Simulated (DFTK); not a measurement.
Wanted: the native input for a DFTK 0.8.2 run.

- Task: single point
- Functional: PBE
- Potentials or basis: dojo.nc.sr.pbe.v0_4_1.standard.upf (PBE)
- Cutoff: 1143 eV
- k mesh: 10 × 10 × 10
- Occupations: fermi-dirac, width 0.05 eV
- Spin: no spin polarisation
- Valence electrons: In 13, Pt 18
- SCF tolerance on the density: 1e-06

Crystal: InPt.

```xyz
2
Lattice="1.5824 0.9136 4.3286 -1.5824 0.9136 4.3286 0.0000 -1.8272 4.3286" Properties=species:S:1:pos:R:3 pbc="T T T"
Pt    0.0000    0.0000    0.0000
In    0.0000    0.0000    6.4930
```

The cell comes from a database or a generator and needn't be the stable form of this composition.

The input as run:

run.jl

```julia
using DFTK
using PseudoPotentialData
using Unitful, UnitfulAtomic
using LinearAlgebra, Printf
include("save.jl")
disable_threading()

# lattice vectors are the columns
lattice = austrip(1u"Å") * [  1.5824430615  -1.5824430615            0.0;
             0.9136239275   0.9136239275  -1.8272478551;
             4.3286344515   4.3286344515   4.3286344515]
symbols   = [:Pt, :In]
positions = [[0.0, 0.0, 0.0],
             [0.5, 0.5, 0.5]]
pseudopotentials = PseudoFamily("dojo.nc.sr.pbe.v0_4_1.standard.upf")
elements = Dict(s => ElementPsp(s, pseudopotentials) for s in unique(symbols))
atoms    = [elements[s] for s in symbols]

build_model(lattice, positions; symmetries=true) =
    model_DFT(lattice, atoms, positions;
              functionals=PBE(),
              temperature=austrip(0.05u"eV"),
              smearing=Smearing.FermiDirac(),
              symmetries)
Ecut  = 42.0  # hartree
kgrid = [10, 10, 10]
tol   = 1e-6
to_GPa = ustrip(uconvert(u"GPa", 1u"hartree/bohr^3"))

model = build_model(lattice, positions)
basis = PlaneWaveBasis(model; Ecut, kgrid)
display(basis)
scfres = self_consistent_field(basis;
                               tol,
                               nbandsalg=AdaptiveBands(model; n_bands_converge=20))
display(scfres.energies)
@printf "Fermi level: %.6f eV\n" ustrip(auconvert(u"eV", something(scfres.εF, NaN)))
forces = compute_forces_cart(scfres)
println("Forces (eV/Å)")
for (s, f) in zip(symbols, forces)
    @printf "%-3s %12.6f %12.6f %12.6f\n" s ustrip.(auconvert.(u"eV/Å", f))...
end
stress = compute_stresses_cart(scfres)
println("Stress (GPa)")
display(round.(stress * to_GPa; digits=4))
println("Levels at the first k-point (eV): ", round.(ustrip.(auconvert.(u"eV", scfres.eigenvalues[1][1:scfres.n_bands_converge])); digits=4))
save_scf!(scfres; forces, stress)
```

Potentials or basis: dojo.nc.sr.pbe.v0_4_1.standard.upf (PBE).

Launch:

```sh
$ julia --threads=1 run.jl  # save.jl only writes the numbers to a file and isn't shown; printed stress counts tension as positive; times include loading and compiling
```

It gave:

| Quantity | Value |
| --- | --- |
| Pressure | -0.4 GPa |
| Band gap on the k mesh | none (metal or under the smearing width) |

It took 22 min on 1 thread of AMD EPYC 7R43 64-Core Processor (Zen 3) (shared host), peak memory 2.9 GiB.
